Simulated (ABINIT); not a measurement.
# MoPd (R-3m) in ABINIT: band structure with PBEsol

Aim: the band structure of MoPd with PBEsol.

Everything below comes from runs of ABINIT 10.8.3 (patched build). Logs are shortened: lines on timing, memory, paths and dates and some standing lists are left out, and cuts for length are marked. The log counts tension as positive stress, the text compression.

**1. The structure**

Symmetry: R-3m, No. 166, trigonal system. The conventional cell has a = 2.775 Å, b = 2.775 Å, c = 13.934 Å, α = 90.00°, β = 90.00°, γ = 120.00°. Pd (site symmetry -3m) is surrounded by 6 Pd at 2.78 Å and 6 Mo at 2.82 Å. Around Mo (site symmetry -3m) lie 6 Mo at 2.78 Å and 6 Pd at 2.82 Å.

The cell comes from a database or a generator and needn't be the stable form of this composition.

**2. Band structure, PBEsol**

The input, run.abi:

```
# Datasets: ground state, then fixed potential
ndtset 2

# Pseudopotentials
pp_dirpath "./"
pseudos "Pd.upf, Mo.upf"

# Structure
acell 9.284960394 9.284960394 9.284960394
rprim
     0.2824258045     0.1630586142     0.9453293359
    -0.2824258045     0.1630586142     0.9453293359
     0.0000000000    -0.3261172285     0.9453293359
ntypat 2
znucl 46 42
natom 2
typat 1 2
xred
     0.5000000000     0.5000000000     0.5000000000
     0.0000000000     0.0000000000     0.0000000000

# Plane-wave basis
ecut 41.0

# Exchange and correlation
ixc -116133

# Bands and occupations
occopt 3
tsmear 0.00183747

# SCF cycle
nstep 100

# Output
iomode 3
prtwf 0
prteig 0
prtebands 0
enunit 1
prtden1 1
prtvha1 1
prtvclmb1 1
prtpot1 1
prtelf1 1

# Dataset 1
kptopt1 1
ngkpt1 11 11 11
nshiftk1 1
shiftk1 0.0 0.0 0.0
nband1 20
tolvrs1 1.0e-10

# Dataset 2: bands along G-L-B1
iscf2 -2
getden2 1
nband2 26
nbdbuf2 4
tolwfr2 1.0e-11
kptopt2 -2
ndivsm2 6
prteig2 1
prtvol2 -3
kptbounds2
     0.0000000000     0.0000000000     0.0000000000
     0.5000000000     0.0000000000     0.0000000000
     0.5000000000     0.1865015643    -0.1865015643
```

Potentials or basis: PseudoDojo NC SR PBEsol v0.4.1 standard.

Command:

```sh
$ abinit run.abi > log 2>&1
```

run.abo:

```text
.Version 10.8.3 of ABINIT
 DATASET    1 : space group R-3 m (#166); Bravais hR (rhombohedral)
================================================================================
 Values of the parameters that define the memory need for DATASET  1.
     intxc =       0    ionmov =       0      iscf =       7    lmnmax =       6
     lnmax =       6     mgfft =      54  mpssoang =       3    mqgrid =    3001
     natom =       2  nloc_mem =       1    nspden =       1   nspinor =       1
    nsppol =       1      nsym =      12    n1xccc =    2501    ntypat =       2
    occopt =       3   xclevel =       2
       mpw =        2652          nfft =      157464          nkpt =         146
================================================================================
================================================================================

 DATASET    2 : space group R-3 m (#166); Bravais hR (rhombohedral)
================================================================================
 Values of the parameters that define the memory need for DATASET  2.
     intxc =       0    ionmov =       0      iscf =      -2    lmnmax =       6
     lnmax =       6     mgfft =      54  mpssoang =       3    mqgrid =    3001
     natom =       2  nloc_mem =       1    nspden =       1   nspinor =       1
    nsppol =       1      nsym =      12    n1xccc =    2501    ntypat =       2
    occopt =       3   xclevel =       2
       mpw =        2650          nfft =      157464          nkpt =          16
================================================================================
================================================================================

--------------------------------------------------------------------------------
------------- Echo of variables that govern the present computation ------------
--------------------------------------------------------------------------------
 -outvars: echo values of preprocessed input variables --------
            acell      9.2849603940E+00  9.2849603940E+00  9.2849603940E+00 Bohr
              amu      1.06420000E+02  9.59400000E+01
             ecut      4.10000000E+01 Hartree
           enunit           1
           getden1          0
           getden2          1
             iscf1          7
             iscf2         -2
              ixc     -116133
           jdtset        1    2
           kptopt1          1
           kptopt2         -2
         kptrlatt       11    0    0      0   11    0      0    0   11
          kptrlen1     5.76908730E+01
          kptrlen2     3.00000000E+01
            natom           2
            nband1         20
            nband2         26
           nbdbuf1          0
           nbdbuf2          4
           ndtset           2
           ndivsm1          0
           ndivsm2          6
            ngfft          54      54      54
             nkpt1        146
             nkpt2         16
            nstep         100
             nsym          12
           ntypat           2
           occopt           3
        prtebands           0
           prteig1          0
           prteig2          1
           prtelf1          1
           prtelf2          0
           prtpot1          1
           prtpot2          0
         prtvclmb1          1
         prtvclmb2          0
           prtvha1          1
           prtvha2          0
           prtvol1          0
           prtvol2         -3
            prtwf           0
            rprim      2.8242580450E-01  1.6305861420E-01  9.4532933590E-01
                      -2.8242580450E-01  1.6305861420E-01  9.4532933590E-01
                       0.0000000000E+00 -3.2611722850E-01  9.4532933590E-01
           shiftk1     0.00000000E+00  0.00000000E+00  0.00000000E+00
           shiftk2     5.00000000E-01  5.00000000E-01  5.00000000E-01
          spgroup         166
           tolvrs1     1.00000000E-10
           tolvrs2     0.00000000E+00
           tolwfr1     0.00000000E+00
           tolwfr2     1.00000000E-11
           tsmear      1.83747000E-03 Hartree
            typat      1  2
           xangst      0.0000000000E+00 -2.4566944756E-10  6.9671567664E+00
                       0.0000000000E+00  0.0000000000E+00  0.0000000000E+00
[... 181 lines left out ...]
- sigma(1 1)=  9.69811806E+00  sigma(3 2)=  3.23289829E-08
- sigma(2 2)=  9.69811829E+00  sigma(3 1)=  0.00000000E+00
- sigma(3 3)=  1.00157520E+01  sigma(2 1)=  0.00000000E+00

================================================================================
== DATASET  2 ==================================================================

--- !DatasetInfo
iteration_state: {dtset: 2, }
dimensions: {natom: 2, nkpt: 16, mband: 26, nsppol: 1, nspinor: 1, nspden: 1, mpw: 2650, }
cutoff_energies: {ecut:  41.0, pawecutdg:  -1.0, }
electrons: {nelect:   3.20000000E+01, charge:   0.00000000E+00, occopt:   3.00000000E+00, tsmear:   1.83747000E-03, }
meta: {optdriver: 0, ionmov: 0, optcell: 0, iscf: -2, paral_kgb: 0, }
...

 mkfilename : getden/=0, take file _DEN from output of DATASET   1.

 Real(R)+Recip(G) space primitive vectors, cartesian coordinates (Bohr,Bohr^-1):
 R(1)=  2.6223124  1.5139928  8.7773454  G(1)=  0.1906714  0.1100842  0.0379766
 R(2)= -2.6223124  1.5139928  8.7773454  G(2)= -0.1906714  0.1100842  0.0379766
 R(3)=  0.0000000 -3.0279856  8.7773454  G(3)=  0.0000000 -0.2201684  0.0379766
 Unit cell volume ucvol=  2.0908490E+02 bohr^3
 Angles (23,13,12)=  3.28100756E+01  3.28100756E+01  3.28100756E+01 degrees

 getcut: wavevector=  0.0000  0.0000  0.0000  ngfft=  54  54  54
         ecut(hartree)=     41.000   => boxcut(ratio)=   2.01831
--------------------------------------------------------------------------------

================================================================================
 Non-SCF case, kpt    1 (  0.00000  0.00000  0.00000), residuals and eigenvalues=
  6.45E-12  7.31E-12  9.18E-12  9.11E-12  1.52E-12  1.18E-12  7.68E-12  2.04E-12
  9.20E-12  9.66E-12  6.38E-12  5.40E-12  3.15E-12  2.07E-12  1.46E-12  4.12E-12
  4.74E-12  7.91E-12  4.75E-12  7.80E-12  2.84E-12  8.42E-12  6.96E-12  7.78E-09
  1.26E-06  4.31E-06
 -2.5732E+00 -1.7016E+00 -1.3204E+00 -1.3058E+00 -1.3058E+00 -7.5297E-01
 -7.2328E-01 -7.2328E-01  2.6761E-01  3.3747E-01  4.2251E-01  4.2251E-01
  4.4591E-01  4.5472E-01  4.5472E-01  5.3712E-01  5.3712E-01  5.5853E-01
  6.3325E-01  6.3325E-01  8.4827E-01  1.0421E+00  1.0942E+00  1.2417E+00
  1.2417E+00  1.2666E+00
 Non-SCF case, kpt    2 (  0.05556  0.00000  0.00000), residuals and eigenvalues=
  2.61E-12  4.83E-12  1.32E-12  8.23E-12  1.31E-12  7.62E-12  2.70E-12  2.62E-12
  2.33E-12  6.44E-12  5.77E-12  4.37E-12  1.97E-12  4.05E-12  5.30E-12  2.48E-12
  6.24E-12  2.80E-12  2.80E-12  2.34E-12  7.94E-12  6.76E-12  4.24E-11  7.77E-06
[... 132 lines left out ...]
 -7.5193E-01 -7.4581E-01  3.8017E-01  3.8057E-01  4.0362E-01  4.0363E-01
  4.1230E-01  4.7863E-01  5.1689E-01  5.2977E-01  5.5541E-01  5.9983E-01
  7.7360E-01  7.9330E-01  8.6658E-01  9.2379E-01  9.8749E-01  1.0039E+00
  1.1172E+00  1.1350E+00
 Non-SCF case, kpt   16 (  0.50000  0.18650 -0.18650), residuals and eigenvalues=
  5.97E-12  4.16E-12  5.85E-12  5.33E-12  3.97E-12  4.93E-12  6.51E-12  7.99E-12
  8.94E-12  9.98E-12  1.47E-12  3.64E-12  2.51E-12  2.00E-12  9.58E-12  3.90E-12
  4.60E-12  6.42E-12  3.88E-12  4.20E-12  5.33E-12  6.47E-12  3.39E-10  2.45E-09
  1.51E-07  7.50E-07
 -2.5719E+00 -1.6940E+00 -1.3187E+00 -1.3138E+00 -1.3126E+00 -7.5581E-01
 -7.5091E-01 -7.4581E-01  3.7041E-01  3.7536E-01  3.9611E-01  4.0333E-01
  4.2415E-01  4.9530E-01  5.1499E-01  5.3118E-01  5.5116E-01  6.1253E-01
  7.6759E-01  8.0825E-01  8.3740E-01  8.7918E-01  1.0101E+00  1.0398E+00
  1.1280E+00  1.1465E+00

--- !ResultsGS
iteration_state: {dtset: 2, }
comment   : Summary of ground state results
lattice_vectors:
- [  2.6223124,   1.5139928,   8.7773454, ]
- [ -2.6223124,   1.5139928,   8.7773454, ]
- [  0.0000000,  -3.0279856,   8.7773454, ]
lattice_lengths: [   9.28496,    9.28496,    9.28496, ]
lattice_angles: [ 32.810,  32.810,  32.810, ] # degrees, (23, 13, 12)
lattice_volume:   2.0908490E+02
convergence: {deltae:  0.000E+00, res2:  0.000E+00, residm:  9.978E-12, diffor:  0.000E+00, }
etotal    :  -2.05130750E+02
entropy   :   0.00000000E+00
fermie    :   5.40566249E-01
cartesian_stress_tensor: null
pressure_GPa: null
xred      :
- [  5.0000E-01,   5.0000E-01,   5.0000E-01, Pd]
- [  0.0000E+00,   0.0000E+00,   0.0000E+00, Mo]
cartesian_forces: null
force_length_stats: {min: null, max: null, mean: null, }
...

 Integrated electronic density in atomic spheres:
 ------------------------------------------------
 Atom  Sphere_radius  Integrated_density
    1        2.00000         15.21361691
    2        2.00000         10.47282242
================================================================================

 ----iterations are completed or convergence reached----

 Mean square residual over all n,k,spin=   44.830E-13; max=  99.783E-13
 reduced coordinates (array xred) for    2 atoms
       0.500000000000      0.500000000000      0.500000000000
       0.000000000000      0.000000000000      0.000000000000

 cartesian coordinates (angstrom) at end:
    1      0.00000000000000    -0.00000000024567     6.96715676635527
    2      0.00000000000000     0.00000000000000     0.00000000000000
 length scales=  9.284960394000  9.284960394000  9.284960394000 bohr
              =  4.913389441308  4.913389441308  4.913389441308 angstroms
 Eigenvalues (   eV  ) for nkpt=  16  k points:
 kpt#   1, nband= 26, wtk=  1.00000, kpt=  0.0000  0.0000  0.0000 (reduced coord)
 -70.02037  -46.30204  -35.92962  -35.53384  -35.53384  -20.48926  -19.68145  -19.68145
   7.28210    9.18304   11.49710   11.49710   12.13394   12.37368   12.37368   14.61584
  14.61584   15.19828   17.23161   17.23161   23.08261   28.35776   29.77564   33.78768
  33.78771   34.46704
 kpt#   2, nband= 26, wtk=  1.00000, kpt=  0.0556  0.0000  0.0000 (reduced coord)
 -70.01939  -46.29657  -35.92838  -35.54259  -35.53599  -20.48428  -19.71890  -19.68993
   7.39114    9.26777   11.44875   11.55844   12.18971   12.26867   12.38595   14.46113
  14.69547   14.99458   17.18593   17.59116   23.07291   28.60410   29.91751   33.32663
  33.82409   34.55254
 kpt#   3, nband= 26, wtk=  1.00000, kpt=  0.1111  0.0000  0.0000 (reduced coord)
 -70.01659  -46.28079  -35.92481  -35.56774  -35.54217  -20.46991  -19.82589  -19.71428
   7.70779    9.50516   11.31773   11.73742   11.98122   12.35360   12.41478   14.05990
  14.63133   14.94054   17.05549   18.37174   23.06968   29.26468   30.28801   32.27791
  33.67264   33.82928
 kpt#   4, nband= 26, wtk=  1.00000, kpt=  0.1667  0.0000  0.0000 (reduced coord)
 -70.01230  -46.25652  -35.91934  -35.60616  -35.55163  -20.44780  -19.98752  -19.75136
[... 49 lines left out ...]
 -69.98472  -46.09803  -35.88504  -35.76983  -35.69317  -20.64846  -20.32796  -20.29934
  10.40169   10.66013   10.79530   11.10986   11.22983   12.42349   13.67556   14.78890
  15.48312   15.92580   20.73258   21.24814   24.90348   26.40103   26.42521   26.48344
  29.61335   30.94311
 kpt#  15, nband= 26, wtk=  1.00000, kpt=  0.5000  0.1554 -0.1554 (reduced coord)
 -69.98406  -46.09418  -35.88441  -35.74497  -35.72560  -20.54634  -20.46093  -20.29458
  10.34497   10.35575   10.98306   10.98330   11.21926   13.02414   14.06536   14.41581
  15.11349   16.32209   21.05075   21.58676   23.58074   25.13769   26.87092   27.31784
  30.40079   30.88420
 kpt#  16, nband= 26, wtk=  1.00000, kpt=  0.5000  0.1865 -0.1865 (reduced coord)
 -69.98421  -46.09499  -35.88465  -35.75163  -35.71754  -20.56652  -20.43324  -20.29461
  10.07941   10.21405   10.77858   10.97518   11.54172   13.47772   14.01373   14.45410
  14.99773   16.66790   20.88706   21.99371   22.78673   23.92376   27.48702   28.29317
  30.69350   31.19898

== END DATASET(S) ==============================================================
================================================================================

 -outvars: echo values of variables after computation  --------
            acell      9.2849603940E+00  9.2849603940E+00  9.2849603940E+00 Bohr
           etotal1    -2.0513075040E+02
            fcart1    -0.0000000000E+00 -0.0000000000E+00 -0.0000000000E+00
                      -0.0000000000E+00 -0.0000000000E+00 -0.0000000000E+00
            rprim      2.8242580450E-01  1.6305861420E-01  9.4532933590E-01
                      -2.8242580450E-01  1.6305861420E-01  9.4532933590E-01
                       0.0000000000E+00 -3.2611722850E-01  9.4532933590E-01
           strten1     3.2963233289E-04  3.2963234085E-04  3.4042849044E-04
                       1.0988397938E-12  0.0000000000E+00  0.0000000000E+00
           xangst      0.0000000000E+00 -2.4566944756E-10  6.9671567664E+00
                       0.0000000000E+00  0.0000000000E+00  0.0000000000E+00
             xred      5.0000000000E-01  5.0000000000E-01  5.0000000000E-01
                       0.0000000000E+00  0.0000000000E+00  0.0000000000E+00
 Calculation completed.
```

Wall time 7.5 min (1 thread of Intel Xeon 6975P-C (Granite Rapids), shared host); peak memory 0.22 GiB.

Results:

| Quantity | Value |
| --- | --- |
| Free energy | -5581.8921 eV |
| Pressure | -9.8 GPa |
| Band gap on the k mesh | none (metal or under the smearing width) |
| Valence electrons inside the program's atomic spheres | Pd 15.21; Mo 10.47 |

Stress tensor (GPa, compression positive):
```
 -9.70   0.00   0.00
  0.00  -9.70   0.00
  0.00   0.00 -10.02
```

Levels at the corners of the path, in eV from the Fermi level:
```tsv
point	band 14	band 15	band 16	band 17	band 18	band 19
Γ	-2.34	-2.34	-0.09	-0.09	0.49	2.52
L	-2.36	-1.09	-0.56	0.93	3.58	4.24
B1	-1.23	-0.70	-0.26	0.29	1.96	6.18
```
